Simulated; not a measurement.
**BeH2: a closer look at a trial structure**

The task, for BeH2: compute bands, density of states and charges, tighten the relaxation, test it by its phonons and get its elastic tensor.

Computed with an electronic-structure code (DFT PBE, scalar-relativistic, plane waves, PAW, unless a step's input says otherwise).

1 further run of the same task is left out (it didn't finish).

## 1. The system as given

Symmetry: P3_121, No. 152, trigonal system. The conventional cell has a = 4.212 Å, b = 4.212 Å, c = 4.577 Å, α = 90.00°, β = 90.00°, γ = 120.00°. Be (site symmetry 2) has 4 H at 1.43 Å as nearest neighbours. Around H (site symmetry 1) lie 2 Be at 1.43 Å.

As a file:

```cif
data_structure
_symmetry_space_group_name_H-M 'P 1'
_symmetry_Int_Tables_number 1
_cell_length_a 4.2123
_cell_length_b 4.2123
_cell_length_c 4.5767
_cell_angle_alpha 90.000
_cell_angle_beta 90.000
_cell_angle_gamma 120.000
_cell_volume 70.33
loop_
_atom_site_label
_atom_site_type_symbol
_atom_site_fract_x
_atom_site_fract_y
_atom_site_fract_z
_atom_site_occupancy
Be1 Be 0.00000 0.47356 0.16667 1
Be2 Be 0.52644 0.52644 0.50000 1
Be3 Be 0.47356 0.00000 0.83333 1
H1 H 0.88345 0.61473 0.40075 1
H2 H 0.26872 0.38527 0.26591 1
H3 H 0.73128 0.11655 0.06742 1
H4 H 0.11655 0.73128 0.93258 1
H5 H 0.38527 0.26872 0.73409 1
H6 H 0.61473 0.88345 0.59925 1
```

The cell was relaxed beforehand at this level, from a generated guess; it is a trial structure. At a tolerance of 0.02 Å it has space group P3_121 (No. 152); it has 7.81 Å³/atom, an uncorrected energy of -0.03 eV/atom over the elements.

## 2. Static run: bands, density of states and charges

Input file input.yaml:

```yaml
crystal:
  lattice:
    - [4.2122992464, 0.0, 0.0]
    - [-2.1061496232, 3.6479581558, 0.0]
    - [0.0, 0.0, 4.5766625622]
  atoms:
    - { symbol: Be, position: [0.0, 0.4735639775, 0.1666666667] }
    - { symbol: Be, position: [0.5264360225, 0.5264360225, 0.5] }
    - { symbol: Be, position: [0.4735639775, 0.0, 0.8333333333] }
    - { symbol: H, position: [0.8834456881, 0.6147291982, 0.4007518556] }
    - { symbol: H, position: [0.26871649, 0.3852708018, 0.2659148111] }
    - { symbol: H, position: [0.73128351, 0.1165543119, 0.0674185223] }
    - { symbol: H, position: [0.1165543119, 0.73128351, 0.9325814777] }
    - { symbol: H, position: [0.3852708018, 0.26871649, 0.7340851889] }
    - { symbol: H, position: [0.6147291982, 0.8834456881, 0.5992481444] }
basis:
  ecutwfc: 420
kpoints:
  mp_grid: { grid: [6, 6, 6] }
  band_path:
    path:
      - [[0.0, 0.0, 0.0], [0.5, 0.0, 0.0], [0.33333333, 0.33333333, 0.0], [0.0, 0.0, 0.0], [0.0, 0.0, 0.5], [0.5, 0.0, 0.5], [0.33333333, 0.33333333, 0.5], [0.0, 0.0, 0.5]]
      - [[0.5, 0.0, 0.5], [0.5, 0.0, 0.0]]
      - [[0.33333333, 0.33333333, 0.5], [0.33333333, 0.33333333, 0.0]]
    npoints: 14
hamiltonian:
  xc: pbe
scf:
  occupations: { method: gaussian, width: 0.02 }
  n_extra_bands: 22
output:
  forces: true
  stress: true
  eigenvalues: true
  populations: true
  dos: { projected: true, de: 0.02, nscf_kmesh: { grid: [9, 9, 9] } }
  bader: true
  write_density: true
  write_potential: true
  elf: true
  volumetric_format: npy
```

Command:

```console
$ dft run input.yaml --threads 1 --pin off --max-ram 2560MiB --backend cpu --events-out ev --progress --plain --runs-dir out
```

Standard output:

```text
Warning: RAYON_NUM_THREADS=1 ignored (pool sized by the plan → 1); use --threads N
scf.n_extra_bands = 22 over 6 filled bands (N_el = 12.0): the run solves 28 bands
Engine: dft, x86_64-unknown-linux-gnu
Pseudopotentials: kind: paw
Pseudopotential: Be, paw, valence charge 2, recommended cutoff 420 eV (normal), Be.paw
Pseudopotential: H, paw, valence charge 1, recommended cutoff 420 eV (normal), H.paw
Functional definition: PBE
  parameter kappa = 0.804
  parameter beta = 0.06672455060314922
  exchange = pbe_x(kappa = kappa, mu = beta*pi^2/3)
  correlation = pbe_c(beta = beta)
Crystal: 9 atoms, lattice volume = 70.326 Å³
Basis set: ecut = 420 eV, 1377 PW (Γ), exchange–correlation on 60×60×64 points (8 copies of the dense FFT grid, shifted against one another)
Bands: 28, of which v1, the nominal top of the filled ones, is band 6 counted from 1 (5 counted from 0)
Symmetry: 6 space group operations
Space group: P3121 (ITA 152), of the structure as read, at distance tolerance 4.1e-5 Å
k-points: 34 of 216 (time reversal used)
Non-local potential: Be, projectors of the file, l = 0: 2, l = 1: 2, l = 2: 1
Non-local potential: H, projectors of the file, l = 0: 2, l = 1: 1
PAW form: soft (Blöchl's): semilocal exchange-correlation on the pseudo side does not see the compensation charge
PAW one-centre angular grid: Be, 110 points (default); XC on 64 Gauss nodes
PAW one-centre angular grid: H, 110 points (default); XC on 64 Gauss nodes
Initial density: superposition of atomic densities (neutral atoms: chi_scale 0, normalization atom), corrected by the library's trained network
Initial wavefunctions: pseudopotential atomic-orbital guess
Functional: x = pbe(κ = 0.804, μ = 0.2195149727645171), c = pbe(β = 0.06672455060314922)
SCF iter   1: F=—  HF=-373.826719 eV  |F-HF|=—  |Δ(HF+E_count)|=         —  Δρ=2.23e-3  dr2=2.94e-3  ethr=1.77e-3  ⟨swp⟩=6.1  Hψ=5166  notcnv=0  defer=57
preconditioner: auto → none  [insulator: Δε(μ)=5.851 eV  Ē_g=17.616 eV  σ=0.020 eV  W_gap=1.00  n_scr=8 (ndim 8)  ℏωp=15.3 eV  f_vac=0.000  D(μ)=0.00/eV (n_scr^D=0)  ε∞_Penn≈1.8]
SCF iter   2: F=—  HF=-373.828348 eV  |F-HF|=—  |Δ(HF+E_count)|=   1.63e-3  Δρ=1.13e-3  dr2=6.00e-4  ethr=2.45e-5  ⟨swp⟩=3.0  Hψ=1649  notcnv=0  defer=522
SCF iter   3: F=—  HF=-373.829134 eV  |F-HF|=—  |Δ(HF+E_count)|=   7.86e-4  Δρ=1.13e-4  dr2=8.57e-6  ethr=5.00e-6  ⟨swp⟩=2.0  Hψ=859  notcnv=0  defer=522
SCF iter   4: F=—  HF=-373.829147 eV  |F-HF|=—  |Δ(HF+E_count)|=   1.30e-5  Δρ=1.97e-5  dr2=2.16e-7  ethr=7.14e-8  ⟨swp⟩=2.0  Hψ=634  notcnv=0  defer=522
iter 5 did not close the SCF: its close was put off for the readings that it lacked (scf_convergence_deferred on its scf_iter line)
SCF iter   5: F=-373.829147 eV  HF=-373.829147 eV  |F-HF|=3.58e-9  |Δ(HF+E_count)|=   6.22e-7  Δρ=1.74e-6  dr2=1.14e-9  ethr=1.80e-9  ⟨swp⟩=2.0  Hψ=634  notcnv=0  defer=522
SCF iter   6: F=-373.829147 eV  HF=-373.829147 eV  |F-HF|=1.08e-10  |Δ(HF+E_count)|=   4.05e-9  Δρ=3.06e-7  dr2=4.30e-11  ethr=9.46e-12  ⟨swp⟩=8.6  Hψ=5511  notcnv=0
SCF 1 converged in 6 iterations: F = -373.829147 eV  dr2 = 4.30e-11
NSCF: frozen V_eff on 129 k-points
NSCF: frozen V_eff on 88 k-points
SCF converged after 6 iterations
Free energy (F): -373.829147 eV
Harris-Foulkes:  -373.829147 eV  (|F-HF|=1.08e-10)
Internal energy: -373.829147 eV  (E = F + TS)
E sigma→0 (E₀):  -373.829147 eV
Fermi energy:    1.342421 eV
--- Per-component energies (eV) ---
  E_band       = -45.017670
  E_kinetic    = 142.823408
  E_local      = -134.227897  (includes V_loc(G=0)·N_el)
  E_nonlocal   = 23.587832
  E_hartree    = 30.692224
  E_xc         = -111.885865
  E_vxc        = -130.040522  (∫ρ·V_xc dr)
  E_paw        = -182.100892  (= ΣΔE_a)
  E_vpaw       = -8.536707  (= ΣTr[D̂ρ^β])
  E_aug_tail   = -0.008221  (compensation charges beyond the density's cutoff)
  E_ewald      = -142.709736
  E_smearing   = -0.000000  (= −TS)
  E_closure    = -0.000000  (closes the sum)
  Σ components = -373.829147   (vs F -373.829147, Δ=0.00e0)
--- Forces (eV/Å), atoms counted from 1 ---
  atom   1  Be    -0.00010676     0.00018491    -0.00000000
  atom   2  Be    -0.00010676    -0.00018491    -0.00000000
  atom   3  Be     0.00021351     0.00000000    -0.00000000
  atom   4  H     -0.00016061     0.00009414     0.00025032
  atom   5  H     -0.00016061    -0.00009414    -0.00025032
  atom   6  H      0.00016184     0.00009202     0.00025032
  atom   7  H     -0.00000122     0.00018617    -0.00025032
  atom   8  H     -0.00000122    -0.00018617     0.00025032
  atom   9  H      0.00016184    -0.00009202    -0.00025032
  max |Σ_I F_I| component: 2.60e-16 eV/Å
--- Stress (GPa, compression-positive) ---
       -0.002841       0.000000       0.000000
        0.000000      -0.002841       0.000000
        0.000000       0.000000       0.000126
  P = ⅓ Tr σ = -0.0019 GPa (-0.019 kbar)
--- Band table (eV; the first three rows and the last of 34) ---
  k-point 0: bands = ["-8.0142", "-3.4352", "-3.4352", "-2.1862", "-2.1862", "-1.6653", "5.6365", "5.6365", "6.1903", "7.3114", "7.9541", "7.9541", "9.2592", "9.8446", "9.8446", "10.4093", "12.2046", "12.2046", "13.5200", "15.3590", "15.3590", "20.7926", "20.7926", "20.8335", "23.0681", "23.0681", "24.3572", "24.3572"]
  k-point 1: bands = ["-7.8639", "-4.5993", "-2.4606", "-2.1790", "-2.0774", "-1.6544", "5.4493", "5.8852", "6.2276", "6.9904", "7.1973", "7.7313", "8.8932", "10.0056", "10.5894", "11.5667", "12.1003", "12.6232", "13.8051", "14.8749", "17.0690", "17.7207", "20.8136", "21.3242", "22.2090", "23.2698", "23.9333", "24.1992"]
  k-point 2: bands = ["-7.4183", "-5.7307", "-2.1842", "-1.9002", "-1.7805", "-1.6562", "5.4343", "5.5929", "5.9958", "6.7159", "6.7706", "7.6589", "9.0566", "9.7950", "10.7876", "12.6390", "13.6738", "13.7645", "14.1765", "14.2684", "16.7824", "18.9031", "19.5273", "20.4885", "20.5848", "22.8601", "23.1864", "23.6106"]
  k-point 33: bands = ["-5.1187", "-4.5265", "-4.5265", "-3.4518", "-3.3024", "-3.3024", "6.3141", "6.5001", "6.5001", "6.9861", "7.8478", "7.8478", "10.8152", "11.9584", "11.9584", "14.0239", "14.0239", "14.3727", "15.7447", "15.7447", "17.5269", "17.5269", "17.8399", "19.1292", "20.6991", "20.6991", "20.9325", "22.5468"]
--- Löwdin populations: 9 sites ---
  site symbol       q [e]
     0     Be      0.5276
     1     Be      0.5276
     2     Be      0.5276
     3      H      1.6336
     4      H      1.6336
     5      H      1.6336
     6      H      1.6336
     7      H      1.6336
     8      H      1.6336
  spilling = 0.051301 (of n_electrons = 12.000000)
--- Bader charges: 9 sites ---
  site symbol  charge [e]  shift [e]
     0     Be      1.6202     0.0002
     1     Be      1.6202     0.0002
     2     Be      1.6202     0.0002
     3      H     -0.8101     0.0001
     4      H     -0.8101     0.0001
     5      H     -0.8101     0.0001
     6      H     -0.8101     0.0001
     7      H     -0.8101     0.0001
     8      H     -0.8101     0.0001
  estimated error of the sums over rays = 3.8e-4 e
```

Run time: 1.8 min. Hardware: 1 thread of Intel Xeon Platinum 8488C (Sapphire Rapids), shared host; peak memory 0.45 GiB.

By site:

| atom | Löwdin electrons | Bader charge (e) | Bader volume (Å³) |
| --- | --- | --- | --- |
| Be1 | 0.53 | +1.62 | 2.3 |
| Be2 | 0.53 | +1.62 | 2.3 |
| Be3 | 0.53 | +1.62 | 2.3 |
| H4 | 1.63 | -0.81 | 10.6 |
| H5 | 1.63 | -0.81 | 10.6 |
| H6 | 1.63 | -0.81 | 10.6 |
| H7 | 1.63 | -0.81 | 10.6 |
| H8 | 1.63 | -0.81 | 10.6 |
| H9 | 1.63 | -0.81 | 10.6 |

The Löwdin counts miss 0.62 of the 12 electrons, which the atomic orbitals do not span, so they are no charges.

bands.tsv at the labelled points (eV, zero at the valence-band top; the bands nearest the gap):

```tsv
point	band 3	band 4	band 5	band 6	band 7	band 8	band 9	band 10
Γ	-1.85	-0.60	-0.60	-0.08	7.22	7.22	7.77	8.89
M	-1.72	-0.97	-0.88	-0.58	5.85	6.43	8.01	8.43
K	-3.21	-0.74	-0.58	-0.58	6.67	6.67	6.89	8.62
Γ	-1.85	-0.60	-0.60	-0.08	7.22	7.22	7.77	8.89
A	-0.57	-0.15	-0.15	0.00	6.96	6.96	7.70	7.70
L	-3.05	-2.29	-0.82	-0.69	5.94	6.39	9.20	9.20
H	-2.94	-1.87	-1.72	-1.72	7.90	8.08	8.08	8.57
A	-0.57	-0.15	-0.15	0.00	6.96	6.96	7.70	7.70
L	-3.05	-2.29	-0.82	-0.69	5.94	6.39	9.20	9.20
M	-1.72	-0.97	-0.88	-0.58	5.85	6.43	8.01	8.43
H	-2.94	-1.87	-1.72	-1.72	7.90	8.08	8.08	8.57
K	-3.21	-0.74	-0.58	-0.58	6.67	6.67	6.89	8.62
```

Highest filled and lowest empty level along the path:

```
distance (1/Å)  highest filled (eV)  lowest empty (eV)
          0.00                -0.08               7.22
          0.25                -0.09               7.01
          0.49                -0.24               6.41
          0.74                -0.51               5.92
          0.93                -0.58               5.88
          1.07                -0.59               6.06
          1.22                -0.55               6.34
          1.36                -0.58               6.67
          1.64                -0.31               6.47
          1.93                -0.12               6.83
          2.21                -0.08               7.21
          2.45                -0.08               7.09
          2.65                -0.07               7.05
          2.84                -0.08               6.98
          3.04                 0.00               6.96
          3.29                -0.19               6.65
          3.53                -0.49               6.21
          3.78                -0.67               5.97
          3.97                -0.74               6.01
          4.11                -1.06               6.51
          4.26                -1.44               7.31
          4.40                -1.72               7.90
          4.68                -1.11               7.13
          4.97                -0.49               6.70
          5.25                -0.07               6.86
          5.44                -0.67               5.93
          5.64                -0.52               5.89
          5.83                -0.49               5.97
          6.03                -0.57               5.86
          6.18                -1.52               7.72
          6.37                -1.02               7.17
          6.57                -0.64               6.79
          6.76                -0.58               6.67
```

Counts of states by energy window (eV from the valence-band top), total and by projection:

```
from  to  total  Be 2s  H 1s
  -7  -6   0.13   0.05  0.07
  -6  -5   0.75   0.27  0.47
  -5  -4   1.20   0.40  0.78
  -4  -3   1.59   0.44  1.12
  -3  -2   1.53   0.26  1.22
  -2  -1   2.89   0.13  2.59
  -1   0   3.91   0.04  3.55
   0   1   0.00   0.00  0.00
   1   2   0.00   0.00  0.00
   2   3   0.00   0.00  0.00
   3   4   0.00   0.00  0.00
   4   5   0.00   0.00  0.00
   5   6   0.09   0.01  0.01
   6   7   2.59   0.25  0.15
   7   8   2.86   0.40  0.14
   8   9   2.39   0.61  0.15
   9  10   2.14   0.45  0.14
```

Density in a lattice plane of the grid's cell (edges 4.21 and 4.58 Å, at 0.000 of the third edge), which holds Be.

Ten even steps from ' ' (0.02 e/Å³) to '@' (0.60 e/Å³):
```
        ..::::::--::----++****++==::..      
      ....::------::::::--====--::....      
      ....::------::  ..::------::..        
      ....::------::....::------::..        
      ....::------::::--==++++==--::..      
        ....::::::::--==++**##**==--..      
        ........::::--==++##@@@@**==::..    
            ........::--++##@@@@##==::..    
                  ....::--++####++--::..    
                      ..::--====--::..      
                        ....::::....        
                                            
                                            
                                            
                          ........          
                      ....::::::::....      
                    ....::==++++==::..      
                ......::==**%%%%**==::..    
          ........::::--++##@@@@##==::..    
        ......::::::--==++##%%%%**--::..    
```
Columns run along the first of these edges and rows up along the second, over one cell in 22 and 20 even steps from the bottom left corner. Atoms in the plane (fractional): Be at (0.47, 0.83).

ELF in the same plane.

Ten even steps from ' ' (0.00) to '@' (1.00):
```
      ::--====--..    ::**%%@@@@@@%%##--    
    ....::----::..      ..==******++--..    
    ....::::--::          ..::----::..      
    ....::----::          ..--==--::..      
    ..::--------..      --**######**==::    
      ::--====--::....--##@@@@@@@@@@%%==..  
      ..::------::::--**@@@@@@@@@@@@@@**..  
        ..::::::..::--##@@@@@@@@@@@@@@##::  
            ........--**@@@@@@@@@@@@@@++..  
                  ..::++%%@@@@@@@@%%**--    
                    ..::++**####**++--..    
                        ..::::::::..        
                                            
                                            
                      ..::----==--::..      
                    ..--**##%%%%%%**==..    
                  ..::**%%@@@@@@@@@@##==..  
          ..........--##@@@@@@@@@@@@@@**..  
      ..::::--::::::--**@@@@@@@@@@@@@@##::  
      ..--====--::..::++%%@@@@@@@@@@@@**..  
```
Columns run along the first of these edges and rows up along the second, over one cell in 22 and 20 even steps from the bottom left corner. Atoms in the plane (fractional): Be at (0.47, 0.83).

Both are smooth fields of the valence electrons: close to the nuclei they are not physical.

The highest ELF values outside the cores: 1.00 at H.

## 3. A run with other settings

Input file input.yaml:

```yaml
crystal:
  lattice:
    - [4.2122992464, 0.0, 0.0]
    - [-2.1061496232, 3.6479581558, 0.0]
    - [0.0, 0.0, 4.5766625622]
  atoms:
    - { symbol: Be, position: [0.0, 0.4735639775, 0.1666666667] }
    - { symbol: Be, position: [0.5264360225, 0.5264360225, 0.5] }
    - { symbol: Be, position: [0.4735639775, 0.0, 0.8333333333] }
    - { symbol: H, position: [0.8834456881, 0.6147291982, 0.4007518556] }
    - { symbol: H, position: [0.26871649, 0.3852708018, 0.2659148111] }
    - { symbol: H, position: [0.73128351, 0.1165543119, 0.0674185223] }
    - { symbol: H, position: [0.1165543119, 0.73128351, 0.9325814777] }
    - { symbol: H, position: [0.3852708018, 0.26871649, 0.7340851889] }
    - { symbol: H, position: [0.6147291982, 0.8834456881, 0.5992481444] }
basis:
  ecutwfc: 420
kpoints:
  mp_grid: { grid: [0, 6, 6] }
hamiltonian:
  xc: pbe
scf:
  occupations: { method: gaussian, width: 0.02 }
  max_iter: 80
output:
  forces: true
  eigenvalues: true
  stress: true
```

Command:

```console
$ dft run input.yaml --threads 1 --pin off --max-ram 2560MiB --backend cpu --events-out ev --progress --plain --runs-dir out
```

Standard output:

```text
Error: invalid value for `kpoints.mp_grid.grid`: each dimension must be in 1..=255
```

It took 0.05 s on 1 thread of Intel Xeon Platinum 8488C (Sapphire Rapids), shared host; peak memory 0.083 GiB.

## 4. Why it ended so

The program refused the input before any cycle. Its message: «invalid value for `kpoints.mp_grid.grid`: each dimension must be in 1..=255»

In the input, kpoints.mp_grid.grid is [0, 6, 6]. The k-point mesh is ill-defined.

Fix: set kpoints.mp_grid.grid to [6, 6, 6].

(Continued in part 2 of 4.)
